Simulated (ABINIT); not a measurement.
Input of an ABINIT 10.8.3 (patched build) run:

run.abi

```
ndtset 7
getwfk -1
scalecart1 3*0.9795861087
scalecart2 3*0.9864848297
scalecart3 3*0.9932883884
scalecart4 3*1.0000000000
scalecart5 3*1.0066227096
scalecart6 3*1.0131594038
scalecart7 3*1.0196128224

pp_dirpath "./"
pseudos "Pt.upf, In.upf"

acell 8.8788799438 8.8788799438 8.8788799438
rprim
     0.3367974354     0.1944500900     0.9212798978
    -0.3367974354     0.1944500900     0.9212798978
     0.0000000000    -0.3889001800     0.9212798978
ntypat 2
znucl 78 49
natom 2
typat 1 2
xred
     0.0000000000     0.0000000000     0.0000000000
     0.5000000000     0.5000000000     0.5000000000

ecut 42.0

kptopt 1
ngkpt 10 10 10
nshiftk 1
shiftk 0.0 0.0 0.0

ixc -116133

nband 20
occopt 3
tsmear 0.00183747

nstep 100
tolvrs 1.0e-10

iomode 3
prtwf 1
prtden 0
prteig 0
prtebands 0
enunit 2
```

Potentials or basis: PseudoDojo NC SR PBEsol v0.4.1 standard.

The run is started by

```sh
$ abinit run.abi > log 2>&1
```

(1) Predict the pressure derivative of the bulk modulus.

(2) Estimate the equilibrium volume.

(3) Estimate the bulk modulus at fixed shape and positions.

Answers

(1) 5.5.

(2) 17.88 Å³/atom.

(3) 155 GPa.

Caveat: pressures at fixed basis lie under the slope of the energies; the cell was scaled at fixed shape and fractional positions, which overstates the stiffness of a crystal with free parameters, most of all of layers and chains.

Cost: the PBEsol equation of state behind this (2 atoms in its input) took 24 min of wall time on one thread of AMD EPYC 9R45 (Zen 5). The host was shared with other jobs, which can slow a run.
